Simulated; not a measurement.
**YSb: one atom moved over a plane**

Aim: for YSb, map the energy of atom 1 (Y) over a plane.

The COD entry's cell or inner coordinates are ideal or old and differ from later refinements, so a difference from it is no clean test against experiment.

Computed with an electronic-structure code (DFT PBEsol, scalar-relativistic, plane waves, PAW, unless a step's input says otherwise).

### Step 1. The system as given

The structure is cubic, space group Fm-3m (No. 225). The conventional cell has a = 6.190 Å, b = 6.190 Å, c = 6.190 Å, α = 90.00°, β = 90.00°, γ = 90.00°. Y (site symmetry m-3m) has 6 Sb at 3.10 Å in its first shell of neighbours. Around Sb (site symmetry m-3m) lie 6 Y at 3.10 Å.

As a file:

```xyz
2
Lattice="0.0000 3.0950 3.0950 3.0950 0.0000 3.0950 3.0950 3.0950 0.0000" Properties=species:S:1:pos:R:3 pbc="T T T"
Y     3.0950    3.0950    3.0950
Sb    0.0000    0.0000    0.0000
```

No relaxation comes first: the listed cell is the starting point.

### Step 2. The reference cell

Reference values: F = -10205.5658 eV; pressure -2.17 GPa; largest force 0.000 eV/Å; gap on the mesh none (metal). It was computed beforehand with the settings of the runs below.

### Step 3. Setting up one atom moved over a plane

Atom 1 (Y) is moved by p along (0.707, 0.707, 0.000) and q along (0.000, 0.000, 1.000) (Å), all else fixed; its images in the other cells move with it. Points alike by symmetry are run once.

### Step 4. Point p = -0.450, q = -0.450

input.yaml

```yaml
crystal:
  lattice:
    - [0.0, 3.095, 3.095]
    - [3.095, 0.0, 3.095]
    - [3.095, 3.095, 0.0]
  atoms:
    - { symbol: "Y", position: [0.4273021002, 0.4273021002, 0.4698875439] }
    - { symbol: Sb, position: [0.0, 0.0, 0.0] }
basis:
  ecutwfc: 420
kpoints:
  mp_grid: { grid: [14, 14, 14] }
hamiltonian:
  xc: pbesol
scf:
  occupations: { method: gaussian, width: 0.15 }
output:
  forces: true
  stress: true
  eigenvalues: true
```

Launch:

```console
$ dft run input.yaml --threads 1 --pin off --max-ram 2560MiB --backend cpu --events-out ev --progress --plain --runs-dir out
```

Output, cut to the lines that bear on the results:

```text
Warning: RAYON_NUM_THREADS=1 ignored (pool sized by the plan → 1); use --threads N
[...]
Pseudopotentials: kind: paw
Pseudopotential: Y, paw, valence charge 11, recommended cutoff 420 eV (normal), Y.paw
Pseudopotential: Sb, paw, valence charge 15, recommended cutoff 420 eV (normal), Sb.paw
Functional definition: PBEsol
[...]
Crystal: 2 atoms, lattice volume = 59.294 Å³
Basis set: ecut = 420 eV, 1139 PW (Γ), exchange–correlation on 60×60×60 points (8 copies of the dense FFT grid, shifted against one another)
Bands: 17, of which v1, the nominal top of the filled ones, is band 13 counted from 1 (12 counted from 0)
Symmetry: 2 space group operations
Space group: Cm (ITA 8), of the structure as read, at distance tolerance 3.9e-5 Å
k-points: 744 of 2744 (time reversal used)
[...]
SCF iter   1: F=—  HF=-10204.657315 eV  |F-HF|=—  |Δ(HF+E_count)|=         —  Δρ=2.68e-3  dr2=3.29e-3  ethr=1.77e-3  ⟨swp⟩=5.8  Hψ=64304  notcnv=0
[...]
SCF iter   6: F=-10204.655569 eV  HF=-10204.655569 eV  |F-HF|=4.40e-9  |Δ(HF+E_count)|=   5.36e-9  Δρ=5.84e-6  dr2=1.73e-8  ethr=3.85e-10  ⟨swp⟩=6.4  Hψ=56132  notcnv=0
[...]
SCF converged after 6 iterations
Free energy (F): -10204.655569 eV
[...]
E sigma→0 (E₀):  -10204.655569 eV
Entropy (-TS):   -0.000000 eV (-0.000 meV/atom)
Fermi energy:    10.043486 eV
[...]
--- Forces (eV/Å), atoms counted from 1 ---
  atom   1  Y      1.12029244     1.12029244     2.47630879
  atom   2  Sb    -1.12027418    -1.12027418    -2.47626375
[...]
--- Stress (GPa, compression-positive) ---
        3.120294      -2.206425      -3.813700
       -2.206425       3.120294      -3.813700
       -3.813700      -3.813700      11.140882
  P = ⅓ Tr σ = 5.7938 GPa (57.938 kbar)
--- Band table (eV; the first three rows and the last of 744) ---
  k-point 0: bands = ["-32.7759", "-18.1405", "-18.1085", "-18.0856", "-18.0703", "-18.0616", "-12.8166", "-12.7970", "-12.7867", "-0.0042", "9.1234", "9.1808", "9.2964", "11.0622", "11.3352", "13.0307", "13.1730"]
[...]
```

Wall time 57 s (1 thread of Arm Neoverse V1, shared host); peak memory 0.96 GiB.

### Step 5. p = -0.450, q = 0.000

Edit input.yaml of step 4 so:

```diff
@@ -6,3 +6,3 @@
   atoms:
-    - { symbol: "Y", position: [0.4273021002, 0.4273021002, 0.4698875439] }
+    - { symbol: "Y", position: [0.5, 0.5, 0.3971896441] }
     - { symbol: Sb, position: [0.0, 0.0, 0.0] }
```

Launch:

```console
$ dft run input.yaml --threads 1 --pin off --max-ram 2560MiB --backend cpu --events-out ev --progress --plain --runs-dir out
```

Output, cut to the lines that bear on the results:

```text
Warning: RAYON_NUM_THREADS=1 ignored (pool sized by the plan → 1); use --threads N
[...]
Pseudopotentials: kind: paw
Pseudopotential: Y, paw, valence charge 11, recommended cutoff 420 eV (normal), Y.paw
Pseudopotential: Sb, paw, valence charge 15, recommended cutoff 420 eV (normal), Sb.paw
Functional definition: PBEsol
[...]
Crystal: 2 atoms, lattice volume = 59.294 Å³
Basis set: ecut = 420 eV, 1139 PW (Γ), exchange–correlation on 60×60×60 points (8 copies of the dense FFT grid, shifted against one another)
Bands: 17, of which v1, the nominal top of the filled ones, is band 13 counted from 1 (12 counted from 0)
Symmetry: 4 space group operations
Space group: Imm2 (ITA 44), of the structure as read, at distance tolerance 3.9e-5 Å
k-points: 428 of 2744 (time reversal used)
[...]
SCF iter   1: F=—  HF=-10205.088608 eV  |F-HF|=—  |Δ(HF+E_count)|=         —  Δρ=2.49e-3  dr2=2.74e-3  ethr=1.77e-3  ⟨swp⟩=5.6  Hψ=36174  notcnv=0
[...]
SCF iter   6: F=-10205.086587 eV  HF=-10205.086587 eV  |F-HF|=5.71e-9  |Δ(HF+E_count)|=   8.70e-8  Δρ=6.38e-6  dr2=1.68e-8  ethr=3.85e-10  ⟨swp⟩=6.2  Hψ=32179  notcnv=0
[...]
SCF converged after 6 iterations
Free energy (F): -10205.086587 eV
[...]
E sigma→0 (E₀):  -10205.086522 eV
Entropy (-TS):   -0.000130 eV (-0.065 meV/atom)
Fermi energy:    9.987212 eV
[...]
--- Forces (eV/Å), atoms counted from 1 ---
  atom   1  Y      1.56939510     1.56939510     0.00000000
  atom   2  Sb    -1.56936215    -1.56936215     0.00000000
[...]
--- Stress (GPa, compression-positive) ---
        4.623659      -2.811776       0.000000
       -2.811776       4.623659       0.000000
        0.000000       0.000000      -2.811228
  P = ⅓ Tr σ = 2.1454 GPa (21.454 kbar)
--- Band table (eV; the first three rows and the last of 428) ---
  k-point 0: bands = ["-32.8313", "-18.0837", "-18.0630", "-18.0347", "-18.0331", "-18.0225", "-12.8452", "-12.8389", "-12.8315", "0.0164", "9.4789", "9.6648", "9.6974", "10.9028", "11.4649", "12.1717", "12.6637"]
[...]
```

It took 33 s on 1 thread of Arm Neoverse V1, shared host; peak memory 0.69 GiB.

### Step 6. At p = 0.000, q = -0.450

Edit input.yaml of step 5 so:

```diff
@@ -6,3 +6,3 @@
   atoms:
-    - { symbol: "Y", position: [0.5, 0.5, 0.3971896441] }
+    - { symbol: "Y", position: [0.4273021002, 0.4273021002, 0.5726978998] }
     - { symbol: Sb, position: [0.0, 0.0, 0.0] }
```

Launch:

```console
$ dft run input.yaml --threads 1 --pin off --max-ram 2560MiB --backend cpu --events-out ev --progress --plain --runs-dir out
```

Output, cut to the lines that bear on the results:

```text
Warning: RAYON_NUM_THREADS=1 ignored (pool sized by the plan → 1); use --threads N
[...]
Pseudopotentials: kind: paw
Pseudopotential: Y, paw, valence charge 11, recommended cutoff 420 eV (normal), Y.paw
Pseudopotential: Sb, paw, valence charge 15, recommended cutoff 420 eV (normal), Sb.paw
Functional definition: PBEsol
[...]
Crystal: 2 atoms, lattice volume = 59.294 Å³
Basis set: ecut = 420 eV, 1139 PW (Γ), exchange–correlation on 60×60×60 points (8 copies of the dense FFT grid, shifted against one another)
Bands: 17, of which v1, the nominal top of the filled ones, is band 13 counted from 1 (12 counted from 0)
Symmetry: 8 space group operations
Space group: I4mm (ITA 107), of the structure as read, at distance tolerance 3.9e-5 Å
k-points: 244 of 2744 (time reversal used)
[...]
SCF iter   1: F=—  HF=-10204.978264 eV  |F-HF|=—  |Δ(HF+E_count)|=         —  Δρ=2.42e-3  dr2=2.57e-3  ethr=1.77e-3  ⟨swp⟩=5.6  Hψ=20785  notcnv=0
[...]
SCF iter   6: F=-10204.976556 eV  HF=-10204.976556 eV  |F-HF|=1.93e-8  |Δ(HF+E_count)|=   6.36e-9  Δρ=1.43e-5  dr2=9.73e-8  ethr=3.85e-10  ⟨swp⟩=3.7  Hψ=17739  notcnv=0
[...]
SCF converged after 6 iterations
Free energy (F): -10204.976556 eV
[...]
E sigma→0 (E₀):  -10204.975766 eV
Entropy (-TS):   -0.001581 eV (-0.791 meV/atom)
Fermi energy:    9.831570 eV
[...]
--- Forces (eV/Å), atoms counted from 1 ---
  atom   1  Y      0.00000000     0.00000000     3.22595552
  atom   2  Sb     0.00000000     0.00000000    -3.22595147
[...]
--- Stress (GPa, compression-positive) ---
       -2.891345       0.000000       0.000000
        0.000000      -2.891345       0.000000
        0.000000       0.000000      13.940516
  P = ⅓ Tr σ = 2.7193 GPa (27.193 kbar)
--- Band table (eV; the first three rows and the last of 244) ---
  k-point 0: bands = ["-32.8332", "-18.1250", "-18.0628", "-18.0529", "-18.0529", "-18.0342", "-12.8743", "-12.8262", "-12.8262", "0.0222", "9.5682", "9.5682", "9.6127", "11.0121", "11.6393", "12.1701", "12.1701"]
[...]
```

Run time: 19 s. Hardware: 1 thread of Arm Neoverse V1, shared host; peak memory 0.53 GiB.

### Step 7. Point p = -0.450, q = -0.225

Edit input.yaml of step 6 so:

```diff
@@ -6,3 +6,3 @@
   atoms:
-    - { symbol: "Y", position: [0.4273021002, 0.4273021002, 0.5726978998] }
+    - { symbol: "Y", position: [0.4636510501, 0.4636510501, 0.433538594] }
     - { symbol: Sb, position: [0.0, 0.0, 0.0] }
```

Launch:

```console
$ dft run input.yaml --threads 1 --pin off --max-ram 2560MiB --backend cpu --events-out ev --progress --plain --runs-dir out
```

Output, cut to the lines that bear on the results:

```text
[...]
SCF converged after 6 iterations
Free energy (F): -10205.003015 eV
[...]
E sigma→0 (E₀):  -10205.003012 eV
Entropy (-TS):   -0.000007 eV (-0.004 meV/atom)
Fermi energy:    10.060521 eV
[...]
--- Forces (eV/Å), atoms counted from 1 ---
  atom   1  Y      1.46753219     1.46753219     0.81809849
  atom   2  Sb    -1.46750387    -1.46750387    -0.81808618
[...]
--- Stress (GPa, compression-positive) ---
        4.203121      -2.653686      -1.720594
       -2.653686       4.203121      -1.720594
       -1.720594      -1.720594       0.406861
  P = ⅓ Tr σ = 2.9377 GPa (29.377 kbar)
--- Band table (eV; the first three rows and the last of 744) ---
  k-point 0: bands = ["-32.8163", "-18.0898", "-18.0778", "-18.0494", "-18.0361", "-18.0324", "-12.8358", "-12.8266", "-12.8206", "0.0096", "9.4298", "9.5116", "9.5136", "11.0543", "11.2665", "12.5926", "12.8043"]
[...]
```

It took 56 s on 1 thread of Arm Neoverse V1, shared host; peak memory 0.96 GiB.

### Step 8. At p = -0.225, q = -0.450

Edit input.yaml of step 7 so:

```diff
@@ -6,3 +6,3 @@
   atoms:
-    - { symbol: "Y", position: [0.4636510501, 0.4636510501, 0.433538594] }
+    - { symbol: "Y", position: [0.4273021002, 0.4273021002, 0.5212927219] }
     - { symbol: Sb, position: [0.0, 0.0, 0.0] }
```

Launch:

```console
$ dft run input.yaml --threads 1 --pin off --max-ram 2560MiB --backend cpu --events-out ev --progress --plain --runs-dir out
```

Output, cut to the lines that bear on the results:

```text
[...]
SCF converged after 6 iterations
Free energy (F): -10204.903493 eV
[...]
E sigma→0 (E₀):  -10204.903286 eV
Entropy (-TS):   -0.000414 eV (-0.207 meV/atom)
Fermi energy:    9.878309 eV
[...]
--- Forces (eV/Å), atoms counted from 1 ---
  atom   1  Y      0.47202574     0.47202574     3.02500715
  atom   2  Sb    -0.47202452    -0.47202452    -3.02495103
[...]
--- Stress (GPa, compression-positive) ---
       -1.370014      -0.497347      -2.025871
       -0.497347      -1.370014      -2.025871
       -2.025871      -2.025871      13.222941
  P = ⅓ Tr σ = 3.4943 GPa (34.943 kbar)
--- Band table (eV; the first three rows and the last of 744) ---
  k-point 0: bands = ["-32.8174", "-18.1239", "-18.0701", "-18.0580", "-18.0522", "-18.0366", "-12.8575", "-12.8188", "-12.8148", "0.0169", "9.4222", "9.4357", "9.5702", "10.9733", "11.4913", "12.4687", "12.5178"]
[...]
```

Wall time 58 s (1 thread of Arm Neoverse V1, shared host); peak memory 0.97 GiB.

### Step 9. At p = -0.225, q = 0.000

Edit input.yaml of step 8 so:

```diff
@@ -6,3 +6,3 @@
   atoms:
-    - { symbol: "Y", position: [0.4273021002, 0.4273021002, 0.5212927219] }
+    - { symbol: "Y", position: [0.5, 0.5, 0.448594822] }
     - { symbol: Sb, position: [0.0, 0.0, 0.0] }
@@ -20 +20,5 @@
   eigenvalues: true
+  write_density: true
+  write_potential: true
+  elf: true
+  volumetric_format: npy
```

Launch:

```console
$ dft run input.yaml --threads 1 --pin off --max-ram 2560MiB --backend cpu --events-out ev --progress --plain --runs-dir out
```

Output, cut to the lines that bear on the results:

```text
Warning: RAYON_NUM_THREADS=1 ignored (pool sized by the plan → 1); use --threads N
[...]
Pseudopotentials: kind: paw
Pseudopotential: Y, paw, valence charge 11, recommended cutoff 420 eV (normal), Y.paw
Pseudopotential: Sb, paw, valence charge 15, recommended cutoff 420 eV (normal), Sb.paw
Functional definition: PBEsol
[...]
Crystal: 2 atoms, lattice volume = 59.294 Å³
Basis set: ecut = 420 eV, 1139 PW (Γ), exchange–correlation on 60×60×60 points (8 copies of the dense FFT grid, shifted against one another)
Bands: 17, of which v1, the nominal top of the filled ones, is band 13 counted from 1 (12 counted from 0)
Symmetry: 4 space group operations
Space group: Imm2 (ITA 44), of the structure as read, at distance tolerance 3.9e-5 Å
k-points: 428 of 2744 (time reversal used)
[...]
SCF iter   1: F=—  HF=-10205.450153 eV  |F-HF|=—  |Δ(HF+E_count)|=         —  Δρ=2.34e-3  dr2=2.40e-3  ethr=1.77e-3  ⟨swp⟩=5.6  Hψ=35370  notcnv=0
[...]
SCF iter   7: F=-10205.448178 eV  HF=-10205.448178 eV  |F-HF|=5.36e-9  |Δ(HF+E_count)|=   1.90e-8  Δρ=4.15e-6  dr2=7.00e-9  ethr=3.85e-10  ⟨swp⟩=8.4  Hψ=45846  notcnv=0
[...]
SCF converged after 7 iterations
Free energy (F): -10205.448178 eV
[...]
E sigma→0 (E₀):  -10205.446770 eV
Entropy (-TS):   -0.002818 eV (-1.409 meV/atom)
Fermi energy:    9.957276 eV
[...]
--- Forces (eV/Å), atoms counted from 1 ---
  atom   1  Y      0.73999572     0.73999572     0.00000000
  atom   2  Sb    -0.74000332    -0.74000332     0.00000000
[...]
--- Stress (GPa, compression-positive) ---
       -0.455177      -0.694189       0.000000
       -0.694189      -0.455177       0.000000
       -0.000000       0.000000      -2.288738
  P = ⅓ Tr σ = -1.0664 GPa (-10.664 kbar)
--- Band table (eV; the first three rows and the last of 428) ---
  k-point 0: bands = ["-32.8770", "-18.0474", "-18.0425", "-18.0115", "-18.0100", "-18.0065", "-12.8710", "-12.8678", "-12.8657", "0.0214", "10.0978", "10.1673", "10.2443", "10.9503", "11.3114", "11.4879", "11.8734"]
[...]
```

Run time: 49 s. Hardware: 1 thread of Arm Neoverse V1, shared host; peak memory 0.68 GiB.

The maps below are laid out on this run's own conventional cell (a, b, c = 4.377, 6.190, 4.377 Å).

Density in a lattice plane of the grid's cell (edges 4.38 and 4.38 Å, at 0.000 of the third edge), which holds Y and Sb.

Ten even steps from ' ' (0.07 e/Å³) to '@' (23.14 e/Å³):
```
##**--..                                  ..--**
--::..                                      ..::
..                                              
                                                
                                                
                                                
                                                
                                                
                    ..........                  
                  ..............                
                  ..............                
                  ..............                
                    ..........                  
                                                
                                                
                                                
..                                              
--::..                                      ..::
##**--..                                  ..--**
@@%%==::                                  ::==%%
```
Columns run along the first of these edges and rows up along the second, over one cell in 24 and 20 even steps from the bottom left corner. Atoms in the plane (fractional): Y at (0.50, 0.45), Sb at (0.00, 0.00).

ELF in the same plane.

Values, 12 rows by 12 columns:
```
0.01 0.07 0.31 0.51 0.63 0.38 0.20 0.38 0.63 0.51 0.31 0.07
0.24 0.31 0.44 0.62 0.53 0.22 0.10 0.22 0.53 0.62 0.44 0.31
0.46 0.51 0.61 0.53 0.24 0.10 0.09 0.10 0.24 0.53 0.61 0.51
0.61 0.61 0.48 0.22 0.25 0.48 0.58 0.48 0.25 0.22 0.48 0.61
0.40 0.34 0.16 0.19 0.67 0.86 0.84 0.86 0.67 0.19 0.16 0.34
0.22 0.16 0.07 0.31 0.82 0.80 0.54 0.80 0.82 0.31 0.07 0.16
0.42 0.33 0.12 0.30 0.81 0.76 0.45 0.76 0.81 0.30 0.12 0.33
0.64 0.61 0.37 0.23 0.65 0.85 0.82 0.85 0.65 0.23 0.37 0.61
0.48 0.53 0.58 0.36 0.30 0.57 0.68 0.57 0.30 0.36 0.58 0.53
0.25 0.32 0.46 0.57 0.31 0.13 0.13 0.13 0.31 0.57 0.46 0.32
0.01 0.07 0.32 0.53 0.57 0.23 0.10 0.23 0.57 0.53 0.32 0.07
0.00 0.01 0.25 0.48 0.64 0.39 0.20 0.39 0.64 0.48 0.25 0.01
```
Columns run along the first of these edges and rows up along the second, over one cell in 12 and 12 even steps from the bottom left corner. Atoms in the plane (fractional): Y at (0.50, 0.45), Sb at (0.00, 0.00).

Both are smooth fields of the valence electrons: close to the nuclei they are not physical.

Maxima of ELF outside the ion cores: 0.66 beside Sb, off the lines to its neighbours, 1.4 Å from Sb; 0.66 on the Sb–Y line, 1.4 Å from Sb.

### Step 10. Point p = 0.000, q = -0.225

Edit input.yaml of step 9 so:

```diff
@@ -6,3 +6,3 @@
   atoms:
-    - { symbol: "Y", position: [0.5, 0.5, 0.448594822] }
+    - { symbol: "Y", position: [0.4636510501, 0.4636510501, 0.5363489499] }
     - { symbol: Sb, position: [0.0, 0.0, 0.0] }
@@ -20,5 +20 @@
   eigenvalues: true
-  write_density: true
-  write_potential: true
-  elf: true
-  volumetric_format: npy
```

Launch:

```console
$ dft run input.yaml --threads 1 --pin off --max-ram 2560MiB --backend cpu --events-out ev --progress --plain --runs-dir out
```

Output, cut to the lines that bear on the results:

```text
[...]
SCF converged after 7 iterations
Free energy (F): -10205.442190 eV
[...]
E sigma→0 (E₀):  -10205.440979 eV
Entropy (-TS):   -0.002421 eV (-1.211 meV/atom)
Fermi energy:    9.948740 eV
[...]
--- Forces (eV/Å), atoms counted from 1 ---
  atom   1  Y      0.00000000     0.00000000     1.15540755
  atom   2  Sb     0.00000000     0.00000000    -1.15541834
[...]
--- Stress (GPa, compression-positive) ---
       -2.304451       0.000000       0.000000
        0.000000      -2.304451       0.000000
        0.000000       0.000000       1.500881
  P = ⅓ Tr σ = -1.0360 GPa (-10.360 kbar)
--- Band table (eV; the first three rows and the last of 244) ---
  k-point 0: bands = ["-32.8767", "-18.0518", "-18.0409", "-18.0113", "-18.0113", "-18.0089", "-12.8742", "-12.8650", "-12.8650", "0.0217", "10.1513", "10.1513", "10.1802", "10.9775", "11.4776", "11.4776", "11.5980"]
[...]
```

It took 20 s on 1 thread of Arm Neoverse V1, shared host; peak memory 0.53 GiB.

### Step 11. At p = -0.225, q = -0.225

Edit input.yaml of step 10 so:

```diff
@@ -6,3 +6,3 @@
   atoms:
-    - { symbol: "Y", position: [0.4636510501, 0.4636510501, 0.5363489499] }
+    - { symbol: "Y", position: [0.4636510501, 0.4636510501, 0.484943772] }
     - { symbol: Sb, position: [0.0, 0.0, 0.0] }
```

Launch:

```console
$ dft run input.yaml --threads 1 --pin off --max-ram 2560MiB --backend cpu --events-out ev --progress --plain --runs-dir out
```

Output, cut to the lines that bear on the results:

```text
[...]
SCF converged after 7 iterations
Free energy (F): -10205.336596 eV
[...]
E sigma→0 (E₀):  -10205.335832 eV
Entropy (-TS):   -0.001527 eV (-0.763 meV/atom)
Fermi energy:    10.003036 eV
[...]
--- Forces (eV/Å), atoms counted from 1 ---
  atom   1  Y      0.66529661     0.66529661     1.05512458
  atom   2  Sb    -0.66530571    -0.66530571    -1.05513537
[...]
--- Stress (GPa, compression-positive) ---
       -0.650645      -0.627629      -0.934362
       -0.627629      -0.650645      -0.934362
       -0.934362      -0.934362       1.257361
  P = ⅓ Tr σ = -0.0146 GPa (-0.146 kbar)
--- Band table (eV; the first three rows and the last of 744) ---
  k-point 0: bands = ["-32.8620", "-18.0519", "-18.0466", "-18.0172", "-18.0094", "-18.0076", "-12.8636", "-12.8567", "-12.8554", "0.0211", "9.8673", "9.9431", "9.9818", "11.0370", "11.2001", "11.9332", "12.1484"]
[...]
```

It took 59 s on 1 thread of Arm Neoverse V1, shared host; peak memory 0.96 GiB.

### Step 12. The scan collected

Energy above the undisturbed cell in eV/cell; points alike by symmetry are filled in, and a dash was not computed:

| p \ q | -0.450 | -0.225 | 0.000 | 0.225 | 0.450 |
| --- | --- | --- | --- | --- | --- |
| -0.450 | 0.910 | 0.563 | 0.479 | 0.563 | 0.910 |
| -0.225 | 0.662 | 0.229 | 0.118 | 0.229 | 0.662 |
| 0.000 | 0.589 | 0.124 | 0.000 | 0.124 | 0.589 |
| 0.225 | 0.662 | 0.229 | 0.118 | 0.229 | 0.662 |
| 0.450 | 0.910 | 0.563 | 0.479 | 0.563 | 0.910 |

Pressure in GPa:

```
 p \ q  -0.450  -0.225  0.000  0.225  0.450
-0.450     5.8     2.9    2.1    2.9    5.8
-0.225     3.5     0.0   -1.1    0.0    3.5
 0.000     2.7    -1.0   -2.2   -1.0    2.7
 0.225     3.5     0.0   -1.1    0.0    3.5
 0.450     5.8     2.9    2.1    2.9    5.8
```

Gap on the mesh in eV:

```csv
p \ q,-0.450,-0.225,0.000,0.225,0.450
-0.450,0.87,0.67,0.39,0.67,0.87
-0.225,0.19,0.00,0.00,0.00,0.19
0.000,0.00,0.00,0.00,0.00,0.00
0.225,0.19,0.00,0.00,0.00,0.19
0.450,0.87,0.67,0.39,0.67,0.87
```


### Step 13. What came out

| quantity | value |
| --- | --- |
| highest point | 0.910 eV/cell at (p, q) = (-0.450, -0.450) |
| lowest point away from the origin | 0.118 eV/cell at (-0.225, 0.000) |

**Reading.** The undisturbed cell is the lowest computed point. The gap on the mesh runs from 0.00 to 0.87 eV over the map. These runs have no spin-orbit coupling; with Sb it would split and shift bands.
